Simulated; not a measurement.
# CaHBr: symmetry broken, then relaxed and further scans, part 2 of 3

The task, for CaHBr: break the symmetry and see whether a relaxation comes back.

DFT PBEsol, scalar-relativistic, plane waves, PAW. The steps go on from the part before.

## 7. Relaxing from there

File input.yaml:

```yaml
crystal:
  lattice:
    - [3.8023158211, 0.0, 0.0]
    - [0.0, 3.8023158211, 0.0]
    - [0.0, 0.0, 7.9506800361]
  atoms:
    - { symbol: Ca, position: [0.0219450644, 0.4916363591, 0.1380022347] }
    - { symbol: Ca, position: [0.5219450644, -0.0083636409, 0.8169806375] }
    - { symbol: H, position: [-0.0109725322, 0.0041818205, 0.0112542819] }
    - { symbol: H, position: [0.4890274678, 0.5041818205, 0.0112542819] }
    - { symbol: Br, position: [-0.0109725322, 0.5041818205, 0.687004178] }
    - { symbol: Br, position: [0.4890274678, 0.0041818205, 0.3355043858] }
basis:
  ecutwfc: 420
kpoints:
  mp_grid: { grid: [6, 6, 4] }
hamiltonian:
  xc: pbesol
scf:
  occupations: { method: gaussian, width: 0.05 }
output:
  forces: true
  stress: true
  eigenvalues: true
relax:
  adjacent_minimum: "off"
  f_tol: 0.01
  max_steps: 80
  cell: { stress_tol: 0.1 }
```

Run with:

```sh
$ dft run input.yaml --threads 1 --pin off --max-ram 2560MiB --backend cpu --events-out ev --progress --plain --runs-dir out
```

What it wrote:

```text
Warning: RAYON_NUM_THREADS=1 ignored (pool sized by the plan → 1); use --threads N
[... 8 set-up lines as earlier in the session ...]
Crystal: 6 atoms, lattice volume = 114.948 Å³
Basis set: ecut = 420 eV, 2251 PW (Γ), exchange–correlation on 54×54×108 points (8 copies of the dense FFT grid, shifted against one another)
Bands: 24, of which v1, the nominal top of the filled ones, is band 18 counted from 1 (17 counted from 0)
Symmetry: 1 space group operations
Space group: P1 (ITA 1), of the structure as read, at distance tolerance 4.9e-5 Å
k-points: 76 of 144 (time reversal used)
[... 12 set-up lines as earlier in the session ...]
SCF iter   1: F=—  HF=-9099.587601 eV  |F-HF|=—  |Δ(HF+E_count)|=         —  Δρ=4.89e-3  dr2=2.29e-2  ethr=1.77e-3  ⟨swp⟩=8.9  Hψ=11325  notcnv=0
preconditioner: auto → none  [insulator: Δε(μ)=3.334 eV  Ē_g=9.412 eV  σ=0.050 eV  W_gap=1.00  n_scr=16 (ndim 8)  ℏωp=15.5 eV  f_vac=0.003  D(μ)=0.00/eV (n_scr^D=0)  ε∞_Penn≈3.7]
SCF iter   2: F=—  HF=-9099.581376 eV  |F-HF|=—  |Δ(HF+E_count)|=   6.22e-3  Δρ=1.72e-3  dr2=2.57e-3  ethr=6.36e-5  ⟨swp⟩=2.0  Hψ=3121  notcnv=0  defer=37
SCF iter   3: F=—  HF=-9099.581218 eV  |F-HF|=—  |Δ(HF+E_count)|=   1.58e-4  Δρ=4.41e-4  dr2=6.07e-4  ethr=7.14e-6  ⟨swp⟩=2.5  Hψ=2774  notcnv=0  defer=37
SCF iter   4: F=—  HF=-9099.581072 eV  |F-HF|=—  |Δ(HF+E_count)|=   1.46e-4  Δρ=1.88e-4  dr2=3.44e-5  ethr=1.69e-6  ⟨swp⟩=2.1  Hψ=2381  notcnv=0  defer=37
SCF iter   5: F=—  HF=-9099.581086 eV  |F-HF|=—  |Δ(HF+E_count)|=   1.39e-5  Δρ=6.90e-5  dr2=5.44e-6  ethr=9.55e-8  ⟨swp⟩=2.2  Hψ=2372  notcnv=0  defer=39
SCF iter   6: F=—  HF=-9099.581087 eV  |F-HF|=—  |Δ(HF+E_count)|=   8.45e-7  Δρ=2.45e-5  dr2=8.07e-7  ethr=1.51e-8  ⟨swp⟩=2.1  Hψ=2350  notcnv=0  defer=43
SCF iter   7: F=-9099.581087 eV  HF=-9099.581087 eV  |F-HF|=1.17e-8  |Δ(HF+E_count)|=   1.45e-7  Δρ=6.37e-6  dr2=3.82e-8  ethr=2.78e-10  ⟨swp⟩=8.9  Hψ=8946  notcnv=0
SCF 1 converged in 7 iterations: F = -9099.581087 eV  dr2 = 3.82e-8
relax step   1: F+E_penalty+E_count = -9099.58108709 eV  Δ(F+E_penalty+E_count) = +0.000e0 eV  max|allowed force component| = 1.161e0 eV/Å  Δτ_max = 0.0000 Å  P = +0.948 GPa  Ω = 114.948 Å³  (7 SCF iters, dr2 threshold 1.00e-7 eV, accepted)
Crystal: 6 atoms, lattice volume = 115.024 Å³
Basis set: ecut = 420 eV, 2255 PW (Γ), exchange–correlation on 54×54×108 points (8 copies of the dense FFT grid, shifted against one another)
Initial density: handed on by an earlier stage of this run
Initial wavefunctions: those handed on with the density
iter 1 solved again at ethr=8.73e-4 eV; its pass at ethr=3.10e-3 eV (dr2=3.14e-1 eV) is discarded
SCF iter   1: F=—  HF=-9100.017521 eV  |F-HF|=—  |Δ(HF+E_count)|=         —  Δρ=1.46e-2  dr2=3.38e-1  ethr=8.73e-4  ⟨swp⟩=1.0  Hψ=13138  notcnv=0
eigensolver tolerance schedule calibrated: the retry pair's looser diagonalisation under-reported the residual by θ = 0.07 (0.13/decade); ethr = c·dr2/N_el runs at the constant in force after the calibration composes with the one it found (an armed cap, an earlier calibration), c = 6.0e-2
preconditioner: auto → none  [insulator: Δε(μ)=3.758 eV  Ē_g=9.476 eV  σ=0.050 eV  W_gap=1.00  n_scr=16 (ndim 8)  ℏωp=15.5 eV  f_vac=0.000  D(μ)=0.00/eV (n_scr^D=0)  ε∞_Penn≈3.7]
SCF iter   2: F=—  HF=-9099.907208 eV  |F-HF|=—  |Δ(HF+E_count)|=   1.10e-1  Δρ=5.00e-3  dr2=2.77e-2  ethr=5.64e-4  ⟨swp⟩=3.2  Hψ=4675  notcnv=0  defer=42
SCF iter   3: F=—  HF=-9099.902112 eV  |F-HF|=—  |Δ(HF+E_count)|=   5.10e-3  Δρ=2.53e-3  dr2=5.70e-3  ethr=4.61e-5  ⟨swp⟩=2.6  Hψ=3549  notcnv=0  defer=108
SCF iter   4: F=—  HF=-9099.901217 eV  |F-HF|=—  |Δ(HF+E_count)|=   8.96e-4  Δρ=8.03e-4  dr2=4.59e-4  ethr=9.49e-6  ⟨swp⟩=2.0  Hψ=2694  notcnv=0  defer=109
SCF iter   5: F=—  HF=-9099.901282 eV  |F-HF|=—  |Δ(HF+E_count)|=   6.51e-5  Δρ=1.29e-4  dr2=1.22e-5  ethr=7.65e-7  ⟨swp⟩=2.0  Hψ=2484  notcnv=0  defer=109
SCF iter   6: F=—  HF=-9099.901294 eV  |F-HF|=—  |Δ(HF+E_count)|=   1.20e-5  Δρ=4.57e-5  dr2=8.89e-6  ethr=2.03e-8  ⟨swp⟩=2.2  Hψ=2951  notcnv=0  defer=109
SCF iter   7: F=-9099.901292 eV  HF=-9099.901292 eV  |F-HF|=6.74e-8  |Δ(HF+E_count)|=   1.77e-6  Δρ=1.53e-5  dr2=2.30e-7  ethr=1.00e-9  ⟨swp⟩=9.0  Hψ=9703  notcnv=0
SCF 2 converged in 7 iterations: F = -9099.901292 eV  dr2 = 2.30e-7
relax step   2: F+E_penalty+E_count = -9099.90129225 eV  Δ(F+E_penalty+E_count) = -3.202e-1 eV  max|allowed force component| = 2.552e-1 eV/Å  Δτ_max = 0.1925 Å  P = -0.253 GPa  Ω = 115.024 Å³  energy of the carried Pulay correction = -1.862e-5 eV  (7 SCF iters, dr2 threshold 6.00e-7 eV, accepted)
Crystal: 6 atoms, lattice volume = 112.786 Å³
Basis set: ecut = 420 eV, 2187 PW (Γ), exchange–correlation on 54×54×108 points (8 copies of the dense FFT grid, shifted against one another)
iter 1 solved again at ethr=9.83e-5 eV; its pass at ethr=3.10e-3 eV (dr2=3.54e-2 eV) is discarded
SCF iter   1: F=—  HF=-9099.944149 eV  |F-HF|=—  |Δ(HF+E_count)|=         —  Δρ=4.01e-3  dr2=3.75e-2  ethr=9.83e-5  ⟨swp⟩=1.5  Hψ=11832  notcnv=0
preconditioner: auto → none  [insulator: Δε(μ)=3.675 eV  Ē_g=9.525 eV  σ=0.050 eV  W_gap=1.00  n_scr=16 (ndim 8)  ℏωp=15.6 eV  f_vac=0.000  D(μ)=0.00/eV (n_scr^D=0)  ε∞_Penn≈3.7]
SCF iter   2: F=—  HF=-9099.935639 eV  |F-HF|=—  |Δ(HF+E_count)|=   8.51e-3  Δρ=1.97e-3  dr2=1.14e-2  ethr=9.83e-5  ⟨swp⟩=2.7  Hψ=3079  notcnv=0  defer=4
SCF iter   3: F=—  HF=-9099.932825 eV  |F-HF|=—  |Δ(HF+E_count)|=   2.81e-3  Δρ=9.65e-4  dr2=9.79e-4  ethr=3.16e-5  ⟨swp⟩=2.0  Hψ=2973  notcnv=0  defer=35
SCF iter   4: F=—  HF=-9099.932600 eV  |F-HF|=—  |Δ(HF+E_count)|=   2.25e-4  Δρ=3.32e-4  dr2=8.70e-5  ethr=2.72e-6  ⟨swp⟩=2.0  Hψ=2547  notcnv=0  defer=35
SCF iter   5: F=—  HF=-9099.932588 eV  |F-HF|=—  |Δ(HF+E_count)|=   1.27e-5  Δρ=8.60e-5  dr2=7.03e-6  ethr=2.42e-7  ⟨swp⟩=2.0  Hψ=2466  notcnv=0  defer=35
SCF iter   6: F=-9099.932588 eV  HF=-9099.932587 eV  |F-HF|=1.22e-7  |Δ(HF+E_count)|=   1.36e-7  Δρ=2.86e-5  dr2=4.24e-7  ethr=1.67e-9  ⟨swp⟩=9.1  Hψ=9406  notcnv=0
SCF 3 converged in 6 iterations: F = -9099.932588 eV  dr2 = 4.24e-7
relax step   3: F+E_penalty+E_count = -9099.93258758 eV  Δ(F+E_penalty+E_count) = -3.130e-2 eV  max|allowed force component| = 5.026e-2 eV/Å  Δτ_max = 0.0755 Å  P = +0.554 GPa  Ω = 112.786 Å³  energy of the carried Pulay correction = +5.360e-4 eV  (6 SCF iters, dr2 threshold 6.00e-7 eV, accepted)
Crystal: 6 atoms, lattice volume = 114.258 Å³
iter 1 solved again at ethr=1.70e-5 eV; its pass at ethr=3.10e-3 eV (dr2=6.11e-3 eV) is discarded
SCF iter   1: F=—  HF=-9099.936509 eV  |F-HF|=—  |Δ(HF+E_count)|=         —  Δρ=1.04e-3  dr2=6.01e-3  ethr=1.70e-5  ⟨swp⟩=2.9  Hψ=11030  notcnv=0
preconditioner: auto → none  [insulator: Δε(μ)=3.827 eV  Ē_g=9.579 eV  σ=0.050 eV  W_gap=1.00  n_scr=16 (ndim 8)  ℏωp=15.5 eV  f_vac=0.000  D(μ)=0.00/eV (n_scr^D=0)  ε∞_Penn≈3.6]
SCF iter   2: F=—  HF=-9099.935293 eV  |F-HF|=—  |Δ(HF+E_count)|=   1.22e-3  Δρ=8.48e-4  dr2=2.66e-3  ethr=1.67e-5  ⟨swp⟩=2.5  Hψ=3198  notcnv=0  defer=2
SCF iter   3: F=—  HF=-9099.934628 eV  |F-HF|=—  |Δ(HF+E_count)|=   6.65e-4  Δρ=2.40e-4  dr2=7.93e-5  ethr=7.38e-6  ⟨swp⟩=2.1  Hψ=2472  notcnv=0  defer=2
SCF iter   4: F=—  HF=-9099.934602 eV  |F-HF|=—  |Δ(HF+E_count)|=   2.62e-5  Δρ=7.75e-5  dr2=5.67e-6  ethr=2.20e-7  ⟨swp⟩=2.0  Hψ=2639  notcnv=0  defer=2
SCF iter   5: F=-9099.934602 eV  HF=-9099.934602 eV  |F-HF|=6.37e-9  |Δ(HF+E_count)|=   1.87e-7  Δρ=1.44e-5  dr2=1.39e-7  ethr=1.67e-9  ⟨swp⟩=7.9  Hψ=9305  notcnv=0
SCF 4 converged in 5 iterations: F = -9099.934602 eV  dr2 = 1.39e-7
relax step   4: F+E_penalty+E_count = -9099.93460218 eV  Δ(F+E_penalty+E_count) = -2.015e-3 eV  max|allowed force component| = 3.650e-2 eV/Å  Δτ_max = 0.0104 Å  P = -0.052 GPa  Ω = 114.258 Å³  energy of the carried Pulay correction = +1.698e-4 eV  (5 SCF iters, dr2 threshold 6.00e-7 eV, accepted)
Crystal: 6 atoms, lattice volume = 114.460 Å³
iter 1 solved again at ethr=3.22e-6 eV; its pass at ethr=3.10e-3 eV (dr2=1.16e-3 eV) is discarded
SCF iter   1: F=—  HF=-9099.935187 eV  |F-HF|=—  |Δ(HF+E_count)|=         —  Δρ=5.11e-4  dr2=1.21e-3  ethr=3.22e-6  ⟨swp⟩=3.1  Hψ=11155  notcnv=0
preconditioner: auto → none  [insulator: Δε(μ)=3.787 eV  Ē_g=9.555 eV  σ=0.050 eV  W_gap=1.00  n_scr=16 (ndim 8)  ℏωp=15.5 eV  f_vac=0.000  D(μ)=0.00/eV (n_scr^D=0)  ε∞_Penn≈3.6]
SCF iter   2: F=—  HF=-9099.935017 eV  |F-HF|=—  |Δ(HF+E_count)|=   1.71e-4  Δρ=3.13e-4  dr2=5.78e-4  ethr=3.22e-6  ⟨swp⟩=2.0  Hψ=2952  notcnv=0
SCF iter   3: F=—  HF=-9099.934864 eV  |F-HF|=—  |Δ(HF+E_count)|=   1.53e-4  Δρ=9.00e-5  dr2=5.33e-6  ethr=1.61e-6  ⟨swp⟩=2.0  Hψ=2383  notcnv=0
SCF iter   4: F=—  HF=-9099.934861 eV  |F-HF|=—  |Δ(HF+E_count)|=   2.84e-6  Δρ=2.33e-5  dr2=3.64e-7  ethr=1.48e-8  ⟨swp⟩=2.6  Hψ=2897  notcnv=0
SCF iter   5: F=-9099.934861 eV  HF=-9099.934861 eV  |F-HF|=1.85e-9  |Δ(HF+E_count)|=   7.12e-8  Δρ=4.20e-6  dr2=1.01e-8  ethr=2.31e-10  ⟨swp⟩=6.7  Hψ=8489  notcnv=0
SCF 5 converged in 5 iterations: F = -9099.934861 eV  dr2 = 1.01e-8
relax step   5: F+E_penalty+E_count = -9099.93486119 eV  Δ(F+E_penalty+E_count) = -2.590e-4 eV  max|allowed force component| = 2.652e-2 eV/Å  Δτ_max = 0.0113 Å  P = -0.031 GPa  Ω = 114.460 Å³  energy of the carried Pulay correction = +1.200e-4 eV  (5 SCF iters, dr2 threshold 8.33e-8 eV, accepted)
Crystal: 6 atoms, lattice volume = 114.538 Å³
iter 1 solved again at ethr=5.52e-7 eV; its pass at ethr=3.10e-3 eV (dr2=1.99e-4 eV) is discarded
SCF iter   1: F=—  HF=-9099.935052 eV  |F-HF|=—  |Δ(HF+E_count)|=         —  Δρ=4.10e-4  dr2=2.34e-4  ethr=5.52e-7  ⟨swp⟩=2.8  Hψ=11031  notcnv=0
preconditioner: auto → none  [insulator: Δε(μ)=3.789 eV  Ē_g=9.543 eV  σ=0.050 eV  W_gap=1.00  n_scr=16 (ndim 8)  ℏωp=15.5 eV  f_vac=0.000  D(μ)=0.00/eV (n_scr^D=0)  ε∞_Penn≈3.6]
SCF iter   2: F=—  HF=-9099.934975 eV  |F-HF|=—  |Δ(HF+E_count)|=   7.62e-5  Δρ=1.45e-4  dr2=1.43e-5  ethr=5.52e-7  ⟨swp⟩=2.0  Hψ=3040  notcnv=0
SCF iter   3: F=—  HF=-9099.934976 eV  |F-HF|=—  |Δ(HF+E_count)|=   7.54e-7  Δρ=7.16e-5  dr2=5.46e-6  ethr=3.96e-8  ⟨swp⟩=2.0  Hψ=2422  notcnv=0
SCF iter   4: F=—  HF=-9099.934976 eV  |F-HF|=—  |Δ(HF+E_count)|=   2.58e-7  Δρ=2.86e-5  dr2=1.00e-6  ethr=1.52e-8  ⟨swp⟩=2.0  Hψ=2413  notcnv=0
SCF iter   5: F=-9099.934976 eV  HF=-9099.934976 eV  |F-HF|=1.12e-8  |Δ(HF+E_count)|=   1.49e-8  Δρ=5.91e-6  dr2=2.57e-8  ethr=1.22e-10  ⟨swp⟩=4.7  Hψ=8116  notcnv=0
SCF 6 converged in 5 iterations: F = -9099.934976 eV  dr2 = 2.57e-8
relax step   6: F+E_penalty+E_count = -9099.93497587 eV  Δ(F+E_penalty+E_count) = -1.147e-4 eV  max|allowed force component| = 4.421e-3 eV/Å  Δτ_max = 0.0065 Å  P = -0.003 GPa  Ω = 114.538 Å³  energy of the carried Pulay correction = +1.008e-4 eV  (5 SCF iters, dr2 threshold 4.40e-8 eV, accepted)
Initial wavefunctions: pseudopotential atomic-orbital guess (no wavefunctions were taken with the density)
iter 1 solved again at ethr=1.28e-6 eV; its pass at ethr=3.10e-3 eV (dr2=4.61e-4 eV) is discarded
SCF iter   1: F=—  HF=-9099.934866 eV  |F-HF|=—  |Δ(HF+E_count)|=         —  Δρ=1.03e-5  dr2=3.62e-8  ethr=1.28e-6  ⟨swp⟩=3.2  Hψ=15838  notcnv=0
eigensolver tolerance schedule: the retry pair's looser diagonalisation over-reported the residual by 12742.79 of it (diagonalisation noise at an unbounded share of the residual, at the tolerance the schedule requests for it); recorded, not acted on — ethr = c·dr2/N_el stays at c = 1.0e-1
preconditioner: auto → none  [insulator: Δε(μ)=3.785 eV  Ē_g=9.542 eV  σ=0.050 eV  W_gap=1.00  n_scr=16 (ndim 8)  ℏωp=15.5 eV  f_vac=0.000  D(μ)=0.00/eV (n_scr^D=0)  ε∞_Penn≈3.6]
SCF iter   2: F=—  HF=-9099.934868 eV  |F-HF|=—  |Δ(HF+E_count)|=   1.72e-6  Δρ=5.57e-6  dr2=1.52e-8  ethr=1.01e-10  ⟨swp⟩=4.5  Hψ=4930  notcnv=0
SCF iter   3: F=—  HF=-9099.934868 eV  |F-HF|=—  |Δ(HF+E_count)|=   1.54e-8  Δρ=2.77e-6  dr2=5.04e-9  ethr=4.23e-11  ⟨swp⟩=2.0  Hψ=2454  notcnv=0
SCF iter   4: F=-9099.934868 eV  HF=-9099.934868 eV  |F-HF|=0.00e0  |Δ(HF+E_count)|=   5.10e-9  Δρ=2.19e-7  dr2=5.27e-11  ethr=1.00e-12  ⟨swp⟩=5.4  Hψ=8895  notcnv=0
SCF 7 converged in 4 iterations: F = -9099.934868 eV  dr2 = 5.27e-11
relax step   7: F+E_penalty+E_count = -9099.93486761 eV  Δ(F+E_penalty+E_count) = +1.083e-4 eV  max|allowed force component| = 4.476e-3 eV/Å  Δτ_max = 0.0000 Å  P = -0.004 GPa  Ω = 114.538 Å³  stress off target by 5.21e-2 GPa  SCF on the basis re-selected at this cell (its energy is not comparable with the rows above)  (4 SCF iters)
basis re-selected at this cell: Δ(F+E_penalty+E_count) = +1.083e-4 eV, ΔP = -0.001 GPa vs the last step (what re-selecting the basis moved, of the pressure what is left beyond the Pulay correction that the steps carried, after the strain that the cell walked since its last selection, with what the two solves' SCF thresholds leave and, on support functions, any second-order correction that the steps lacked; it is no measure of the basis error at this ecutwfc). This SCF's stress stands 5.21e-2 GPa from its target on what of the cell is left free (relax.cell.stress_tol is 1.00e-1 GPa) and its largest allowed force component is 4.48e-3 eV/Å (relax.f_tol is 1.00e-2 eV/Å): within both
SCF converged after 4 iterations
Free energy (F): -9099.934868 eV
Harris-Foulkes:  -9099.934868 eV  (|F-HF|=0.00e0)
Internal energy: -9099.934868 eV  (E = F + TS)
E sigma→0 (E₀):  -9099.934868 eV
Fermi energy:    6.395718 eV
--- Per-component energies (eV) ---
  E_band       = -313.079698
  E_kinetic    = 852.068898
  E_local      = -2001.631241  (includes V_loc(G=0)·N_el)
  E_nonlocal   = 272.903114
  E_hartree    = 646.171255
  E_xc         = -814.939985
  E_vxc        = -574.720815  (∫ρ·V_xc dr)
  E_paw        = -6080.092463  (= ΣΔE_a)
  E_vpaw       = -154.039788  (= ΣTr[D̂ρ^β])
  E_aug_tail   = -0.002408  (compensation charges beyond the density's cutoff)
  E_ewald      = -1974.834167
  E_core_change = 0.422129  (= ΣΔE_core)
  E_smearing   = -0.000000  (= −TS)
  E_closure    = -0.000000  (closes the sum)
  Σ components = -9099.934868   (vs F -9099.934868, Δ=0.00e0)
--- Forces (eV/Å), atoms counted from 1 ---
  atom   1  Ca     0.00148053    -0.00068070    -0.00262800
  atom   2  Ca     0.00225067    -0.00072904    -0.00294347
  atom   3  H     -0.00067979     0.00034497     0.00112729
  atom   4  H     -0.00102081     0.00028694     0.00128080
  atom   5  Br    -0.00080389     0.00030313    -0.00130685
  atom   6  Br    -0.00122692     0.00047453     0.00447746
  max |Σ_I F_I| component: 7.23e-6 eV/Å
--- Stress (GPa, compression-positive) ---
       -0.031703      -0.000386      -0.002607
       -0.000386      -0.031582       0.000496
       -0.002607       0.000496       0.052037
  P = ⅓ Tr σ = -0.0037 GPa (-0.037 kbar)
--- Band table (eV; the first three rows and the last of 76) ---
  k-point 0: bands = ["-34.1786", "-34.1570", "-15.4010", "-15.2698", "-15.2492", "-15.2492", "-15.1969", "-15.1969", "-9.4406", "-9.1211", "0.4401", "2.8766", "3.1992", "3.1992", "3.2759", "3.5910", "3.5911", "4.2442", "8.3989", "9.1087", "9.8101", "9.8101", "10.2545", "10.3052"]
  k-point 1: bands = ["-34.1786", "-34.1570", "-15.3997", "-15.2714", "-15.2492", "-15.2492", "-15.1970", "-15.1970", "-9.4259", "-9.1362", "0.5608", "2.1455", "3.1911", "3.1912", "3.6003", "3.6004", "4.0454", "4.2470", "8.3414", "9.0960", "9.6900", "9.8062", "9.8062", "10.4927"]
  k-point 2: bands = ["-34.1786", "-34.1570", "-15.3983", "-15.2730", "-15.2491", "-15.2491", "-15.1970", "-15.1970", "-9.4094", "-9.1530", "0.7399", "1.6919", "3.1835", "3.1835", "3.6093", "3.6094", "4.2497", "4.5033", "8.2881", "8.8209", "9.8023", "9.8023", "9.8612", "10.2018"]
  k-point 75: bands = ["-34.1524", "-34.1507", "-15.3884", "-15.3884", "-15.2892", "-15.2876", "-15.2872", "-15.2872", "-8.9200", "-8.9162", "1.5085", "1.5085", "2.1001", "2.1001", "2.7296", "2.7321", "3.4313", "3.4313", "9.3137", "9.3175", "10.1260", "10.1266", "11.7647", "11.7647"]
--- Relaxed structure (6 steps of the walk, 6 accepted, 1 SCFs on fresh bases) ---
  F+E_penalty+E_count = -9099.93486761 eV   max|allowed force component| = 4.476e-3 eV/Å   (the final SCF, on the basis selected at the relaxed cell)
  cell:  # Å, volume = 114.5382 Å³
    - [3.806051588836267, 2.5844018784953504e-5, 7.155374580816089e-5]
    - [2.5844018784953504e-5, 3.8060489711361742, -5.564831500921481e-6]
    - [0.0001496195910787172, -1.1636117776728259e-5, 7.9068093724070785]
  atoms:
    - { symbol: Ca, position: [-5.419712794083488e-5, 0.5000268971474754, 0.16114730913392875] }
    - { symbol: Ca, position: [0.49988307762161144, 3.7830621675703485e-5, 0.8389934838080054] }
    - { symbol: H, position: [-4.360665584547398e-7, -1.1115771625618193e-5, -2.9105373162204574e-6] }
    - { symbol: H, position: [0.500044343206765, 0.4999955366584582, -9.192258563800854e-6] }
    - { symbol: Br, position: [3.29148347935918e-5, 0.4999867133082464, 0.6747162705449682] }
    - { symbol: Br, position: [0.5000942975313291, -3.5861764230341805e-5, 0.325155039108978] }
```

Wall time 2.5 min (1 thread of Arm Neoverse V1, shared host); peak memory 0.44 GiB.

The steps of the relaxation:

| step | E - E(step 1) (eV/cell) | largest force component (eV/Å) | pressure (GPa) | volume (Å³) |
| --- | --- | --- | --- | --- |
| 1 | 0.0000 | 1.1614 | 0.95 | 114.95 |
| 2 | -0.3202 | 0.2552 | -0.25 | 115.02 |
| 3 | -0.3515 | 0.0503 | 0.55 | 112.79 |
| 4 | -0.3535 | 0.0365 | -0.05 | 114.26 |
| 5 | -0.3538 | 0.0265 | -0.03 | 114.46 |
| 6 | -0.3539 | 0.0044 | 0.00 | 114.54 |
| 7 | -0.3538 | 0.0045 | 0.00 | 114.54 |

Step 1 is the start. Step 7 repeats the geometry before it on a plane-wave basis chosen anew for that cell, so its energy need not be comparable with the rows above.

|  | before | after | change |
| --- | --- | --- | --- |
| a (Å) | 3.802 | 3.806 | +0.1 % |
| b (Å) | 3.802 | 3.806 | +0.1 % |
| c (Å) | 7.951 | 7.907 | -0.6 % |
| volume (Å³/atom) | 19.16 | 19.09 | -0.4 % |
| shortest distance (Å) | 2.043 | 2.289 | +12.1 % |
| space group (0.01 Å) | P1 | P4/nmm | changed |

## 8. The disturbance

All atoms moved at random, sigma 0.1 Å a component, cell strained at random, sigma 0.01. Displacements in the unstrained cell, with the mean shift removed:

| atom | ux (Å) | uy (Å) | uz (Å) |
| --- | --- | --- | --- |
| Ca1 | -0.065 | 0.067 | -0.058 |
| Ca2 | 0.035 | 0.127 | 0.060 |
| H3 | 0.011 | 0.063 | 0.012 |
| H4 | 0.045 | -0.155 | -0.025 |
| Br5 | 0.035 | 0.084 | 0.129 |
| Br6 | -0.061 | -0.187 | -0.119 |

Strain (xx, yy, zz, yz, xz, xy; engineering shear): (0.0058, 0.0042, 0.0061, 0.0066, 0.0001, 0.0013).

## 9. The disturbed cell, one point

File input.yaml:

```yaml
crystal:
  lattice:
    - [3.8244176398, 0.0024615339, 0.0002132064]
    - [0.0024615339, 3.8183386284, 0.0125314975]
    - [0.0004458166, 0.0262034853, 7.9989690143]
  atoms:
    - { symbol: Ca, position: [-0.017165883, 0.5177145911, 0.1532459642] }
    - { symbol: Ca, position: [0.5092070483, 0.033476014, 0.8470883412] }
    - { symbol: H, position: [0.0029292485, 0.0166973873, 0.0014860447] }
    - { symbol: H, position: [0.5119513543, 0.4591918205, -0.0030862349] }
    - { symbol: Br, position: [0.0092530257, 0.522182675, 0.6919578893] }
    - { symbol: Br, position: [0.4838252063, -0.0492624879, 0.3093079955] }
basis:
  ecutwfc: 420
kpoints:
  mp_grid: { grid: [6, 6, 4] }
hamiltonian:
  xc: pbesol
scf:
  occupations: { method: gaussian, width: 0.05 }
output:
  forces: true
  stress: true
  eigenvalues: true
```

Run with:

```sh
$ dft run input.yaml --threads 1 --pin off --max-ram 2560MiB --backend cpu --events-out ev --progress --plain --runs-dir out
```

What it wrote (excerpt; [...] marks lines left out):

```text
Warning: RAYON_NUM_THREADS=1 ignored (pool sized by the plan → 1); use --threads N
[...]
[... 5 set-up lines as earlier in the session ...]
[...]
Crystal: 6 atoms, lattice volume = 116.807 Å³
[...]
  atom   3  H     -0.01867103    -0.03006553    -0.01445587
  atom   4  H     -0.19540118     0.81995793     0.32886843
  atom   5  Br    -0.01398236     0.04131685    -0.22687994
  atom   6  Br     0.03786198     0.50843226     0.35214052
[...]
--- Stress (GPa, compression-positive) ---
        0.798675      -0.006713       0.702860
       -0.006713       1.329056       1.493607
        0.702860       1.493608       1.990735
  P = ⅓ Tr σ = 1.3728 GPa (13.728 kbar)
--- Band table (eV; the first three rows and the last of 76) ---
[... band rows left out ...]
[...]
```

Run time: 18 s. Hardware: 1 thread of Arm Neoverse V1, shared host; peak memory 0.41 GiB.

(Part 2 of 3 ends here.)
